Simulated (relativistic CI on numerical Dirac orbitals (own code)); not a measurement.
# Au XL (Au³⁹⁺): levels and lines, part 2 of 2

The task is the spectrum of Au³⁹⁺: levels, purity of their labels, lifetimes and lines; further runs change one setting each.

Calculated with an in-house relativistic CI code, version 4; Dirac-Coulomb-Breit CI, KLI orbitals optimised for each configuration. The steps go on from the part before.

**3. Without QED terms**

Input settings:

```ini
atom Au  Z=79  charge=39  electrons=40
nucleus A=197  rms_radius_fm=5.4371
hamiltonian dirac-coulomb  breit=on  qed=off  c_scale=1
orbitals kli  potential=per-configuration
slater_scale 1
correlation none
mixing on
configurations
  [Kr] 4d4
  [Kr] 4d3 4f
  [Ar] 3d10 4s2 4p5 4d5
  [Ar] 3d10 4s 4p6 4d5
  [Ar] 3d10 4s2 4p5 4d4 4f
  [Ar] 3d10 4s 4p6 4d4 4f
  [Kr] 4d3 5s
  [Kr] 4d2 4f 5s
  [Kr] 4d3 5p
  [Kr] 4d3 5d
  [Ar] 3d10 4s2 4p5 4d4 5s
  [Ar] 3d10 4p6 4d5 4f
  [Kr] 4d3 5f
  [Kr] 4d2 5s 5p
  [Ar] 3d10 4s 4p6 4d3 4f 5s
  [Kr] 4d3 6s
  [Kr] 4d3 6p
  [Ar] 3d10 4p6 4d5 5p
  [Ar] 3d10 4p6 4d6
  [Ar] 3d10 4p5 4d7
  [Ar] 3d10 4p5 4d6 4f
  [Kr] 4d2 5s2
  [Kr] 4d 4f 5s2
  [Ar] 3d10 4s2 4p5 4d2 4f 5s2
  [Ar] 3d10 4s 4p6 4d2 4f 5s2
end
```

Results of the run:

```text
status: converged
levels [i, E_cm, J2, conf, term, w_term, w_jj]:
  - [0, 0, 0, "4s2 4p6 4d4", "3P", 0.5822, 0.9724]
  - [1, 171149.44, 2, "4s2 4p6 4d4", "5D", 0.5999, 0.9739]
  - [2, 216977.83, 8, "4s2 4p6 4d4", "3F", 0.2808, 0.9736]
  - [3, 223653.24, 4, "4s2 4p6 4d4", "5D", 0.3992, 0.9011]
  - [4, 235945.41, 6, "4s2 4p6 4d4", "3F", 0.2863, 0.927]
  - [5, 377550.55, 0, "4s2 4p6 4d4", "5D", 0.6426, 0.9647]
  - [6, 381788.9, 4, "4s2 4p6 4d4", "5D", 0.4712, 0.918]
  - [7, 387629.58, 8, "4s2 4p6 4d4", "3H", 0.3944, 0.967]
  - [8, 393023.85, 6, "4s2 4p6 4d4", "5D", 0.4768, 0.9156]
  - [9, 409063.15, 10, "4s2 4p6 4d4", "3H", 0.6681, 0.9886]
  - [10, 421060.11, 12, "4s2 4p6 4d4", "1I", 0.5162, 0.9838]
  - [11, 426005.61, 2, "4s2 4p6 4d4", "3P", 0.4198, 0.948]
  - "... 388 more rows left out ..."
n_levels_all: 8791
total_energy [Ha]: -18089.598664
configurations [conf, odd, states, E_av_cm, breit_Ha, qed_Ha, corr_Ha]:
  - ["4s2 4p6 4d4", 0, 210, 565204, 21.34, 14.85, "-"]
  - ["4s2 4p6 4d3 4f", 1, 1680, 2.44636e+06, 21.31, 14.85, "-"]
  - ["4s2 4p5 4d5", 1, 1512, 2.54763e+06, 21.29, 14.85, "-"]
  - ["4s 4p6 4d5", 0, 504, 4.24631e+06, 21.31, 14.79, "-"]
  - ["4s2 4p5 4d4 4f", 0, 17640, 4.40745e+06, 21.26, 14.85, "-"]
  - ["4s 4p6 4d4 4f", 1, 5880, 6.10846e+06, 21.27, 14.79, "-"]
  - ["4s2 4p6 4d3 5s", 0, 240, 5.07364e+06, 21.34, 14.88, "-"]
  - ["4s2 4p6 4d2 4f 5s", 1, 1260, 6.95146e+06, 21.31, 14.88, "-"]
  - ["4s2 4p6 4d3 5p", 1, 720, 5.79309e+06, 21.34, 14.86, "-"]
  - ["4s2 4p6 4d3 5d", 0, 1200, 6.67852e+06, 21.32, 14.86, "-"]
  - ["4s2 4p5 4d4 5s", 1, 2520, 7.04111e+06, 21.29, 14.87, "-"]
  - ["4p6 4d5 4f", 1, 3528, 9.81018e+06, 21.24, 14.73, "-"]
  - ["4s2 4p6 4d3 5f", 1, 1680, 7.4855e+06, 21.31, 14.86, "-"]
  - ["4s2 4p6 4d2 5s 5p", 1, 540, 1.03549e+07, 21.34, 14.89, "-"]
  - "... 11 more rows left out ..."
ionisation_energy [eV]: 1844.85
```

It took 6.7 s on 1 thread of Intel Xeon 6975P-C (Granite Rapids), shared host.

Shifts of the excitation energies against the main run, counted from its lowest level (cm⁻¹):

```csv
level,main run,shift
4d4 [4d3/2^3 4d5/2] J=1,171659,-509.3
4d4 [4d3/2^3 4d5/2] J=4,217484,-506.1
4d4 [4d3/2^3 4d5/2] J=2,224196,-542.4
4d4 [4d3/2^3 4d5/2] J=3,236472,-527.1
4d4 [4d3/2^2 4d5/2^2] J=0,378551,-1000.5
4d4 [4d3/2^2 4d5/2^2] J=2,382763,-973.6
4d4 [4d3/2^2 4d5/2^2] J=4,388646,-1016.5
4d4 [4d3/2^2 4d5/2^2] J=3,394031,-1007.0
4d4 [4d3/2^2 4d5/2^2] J=5,410071,-1007.7
4d4 [4d3/2^2 4d5/2^2] J=6,422072,-1012.2
4d4 [4d3/2^2 4d5/2^2] J=1,427019,-1013.5
4d4 [4d3/2^2 4d5/2^2] J=3 (ii),440337,-989.7
```

**4. Without the Breit term**

Settings: those of step 3 with these lines changed.

```diff
@@ -2,3 +2,3 @@
 nucleus A=197  rms_radius_fm=5.4371
-hamiltonian dirac-coulomb  breit=on  qed=off  c_scale=1
+hamiltonian dirac-coulomb  breit=off  qed=on  c_scale=1
 orbitals kli  potential=per-configuration
```

Results of the run:

```text
status: converged
levels [i, E_cm, J2, conf, term, w_term, w_jj]:
  - [0, 0, 0, "4s2 4p6 4d4", "3P", 0.5838, 0.9734]
  - [1, 175956.03, 2, "4s2 4p6 4d4", "5D", 0.5968, 0.9748]
  - [2, 223215.05, 8, "4s2 4p6 4d4", "3F", 0.28, 0.9746]
  - [3, 229381.47, 4, "4s2 4p6 4d4", "5D", 0.3921, 0.9055]
  - [4, 241692.51, 6, "4s2 4p6 4d4", "3F", 0.2877, 0.9306]
  - [5, 386793.26, 0, "4s2 4p6 4d4", "5D", 0.6444, 0.966]
  - [6, 391129.81, 4, "4s2 4p6 4d4", "5D", 0.4772, 0.9216]
  - [7, 398417.08, 8, "4s2 4p6 4d4", "3H", 0.3946, 0.9685]
  - [8, 403163.55, 6, "4s2 4p6 4d4", "5D", 0.4778, 0.9195]
  - [9, 420485.68, 10, "4s2 4p6 4d4", "3H", 0.6678, 0.9888]
  - [10, 433457.8, 12, "4s2 4p6 4d4", "1I", 0.5186, 0.9843]
  - [11, 435923.8, 2, "4s2 4p6 4d4", "3P", 0.4171, 0.9497]
  - "... 388 more rows left out ..."
n_levels_all: 8791
total_energy [Ha]: -18096.142588
configurations [conf, odd, states, E_av_cm, breit_Ha, qed_Ha, corr_Ha]:
  - ["4s2 4p6 4d4", 0, 210, 577331, 21.34, 14.85, "-"]
  - ["4s2 4p6 4d3 4f", 1, 1680, 2.46553e+06, 21.31, 14.85, "-"]
  - ["4s2 4p5 4d5", 1, 1512, 2.56895e+06, 21.29, 14.85, "-"]
  - ["4s 4p6 4d5", 0, 504, 4.25262e+06, 21.31, 14.79, "-"]
  - ["4s2 4p5 4d4 4f", 0, 17640, 4.43585e+06, 21.26, 14.85, "-"]
  - ["4s 4p6 4d4 4f", 1, 5880, 6.12189e+06, 21.27, 14.79, "-"]
  - ["4s2 4p6 4d3 5s", 0, 240, 5.09301e+06, 21.34, 14.88, "-"]
  - ["4s2 4p6 4d2 4f 5s", 1, 1260, 6.97785e+06, 21.31, 14.88, "-"]
  - ["4s2 4p6 4d3 5p", 1, 720, 5.80635e+06, 21.34, 14.86, "-"]
  - ["4s2 4p6 4d3 5d", 0, 1200, 6.69583e+06, 21.32, 14.86, "-"]
  - ["4s2 4p5 4d4 5s", 1, 2520, 7.06985e+06, 21.29, 14.87, "-"]
  - ["4p6 4d5 4f", 1, 3528, 9.81765e+06, 21.24, 14.73, "-"]
  - ["4s2 4p6 4d3 5f", 1, 1680, 7.50571e+06, 21.31, 14.86, "-"]
  - ["4s2 4p6 4d2 5s 5p", 1, 540, 1.03754e+07, 21.34, 14.89, "-"]
  - "... 11 more rows left out ..."
ionisation_energy [eV]: 1846.35
```

Run time: 6.7 s. Hardware: 1 thread of Intel Xeon 6975P-C (Granite Rapids), shared host.

Shifts of the excitation energies against the main run, counted from its lowest level (cm⁻¹):

| level | main run | shift |
| --- | --- | --- |
| 4d4 [4d3/2^3 4d5/2] J=1 | 171659 | +4297.3 |
| 4d4 [4d3/2^3 4d5/2] J=4 | 217484 | +5731.2 |
| 4d4 [4d3/2^3 4d5/2] J=2 | 224196 | +5185.8 |
| 4d4 [4d3/2^3 4d5/2] J=3 | 236472 | +5220.0 |
| 4d4 [4d3/2^2 4d5/2^2] J=0 | 378551 | +8242.2 |
| 4d4 [4d3/2^2 4d5/2^2] J=2 | 382763 | +8367.3 |
| 4d4 [4d3/2^2 4d5/2^2] J=4 | 388646 | +9771.0 |
| 4d4 [4d3/2^2 4d5/2^2] J=3 | 394031 | +9132.7 |
| 4d4 [4d3/2^2 4d5/2^2] J=5 | 410071 | +10414.8 |
| 4d4 [4d3/2^2 4d5/2^2] J=6 | 422072 | +11385.5 |
| 4d4 [4d3/2^2 4d5/2^2] J=1 | 427019 | +8904.7 |
| 4d4 [4d3/2^2 4d5/2^2] J=3 (ii) | 440337 | +9457.2 |

**5. What each setting moved**

The summary covers parts 1 to 2.

| run | time | mean size of shift, levels followed (cm⁻¹) | lowest level | ionisation energy (eV) |
| --- | --- | --- | --- | --- |
| main run | 8.2 s | 0 | 4d4 [4d3/2^4] J=0 | 1845.0 |
| without QED terms | 6.7 s | 842 | 4d4 [4d3/2^4] J=0 | 1844.9 |
| without the Breit term | 6.7 s | 8009 | 4d4 [4d3/2^4] J=0 | 1846.4 |

The tabulated theoretical ionisation energy (NIST) is 1845 eV.

**6. What came out**

```
                                                                         quantity                                       value
                                                                     lowest level                           4d4 [4d3/2^4] J=0
                                                                 first excitation        4d4 [4d3/2^3 4d5/2] J=1, 171659 cm⁻¹
                                                 lowest level of the other parity     4p5 4d5 [4p3/2^3 4d5/2] J=4°, 203.42 eV
                                                              levels in the model                                        8791
fastest E1 line (by rate) to the lowest level among the lowest 400 of 8791 levels  4.467 nm, from 4d3 4f [4d3/2^3 4f5/2] J=1°
                                                                ionisation energy                                   1845.0 eV
                                  ionisation energy, tabulated theoretical (NIST)                                     1845 eV
```

In words: 4d4 [4d3/2^4] J=0 comes out lowest; its LS label holds 58 % and its jj label 97 %; over the low levels the means are 47 and 96 %, so jj coupling describes them better. The ionisation energy agrees with the tabulated theoretical value within its uncertainty of 4 eV. The largest mover is «without the Breit term» (8009 cm⁻¹ on average). NIST names this ground level 5D0; the leading computed term differs because terms mix. Lifetimes count radiative decay inside the model alone.
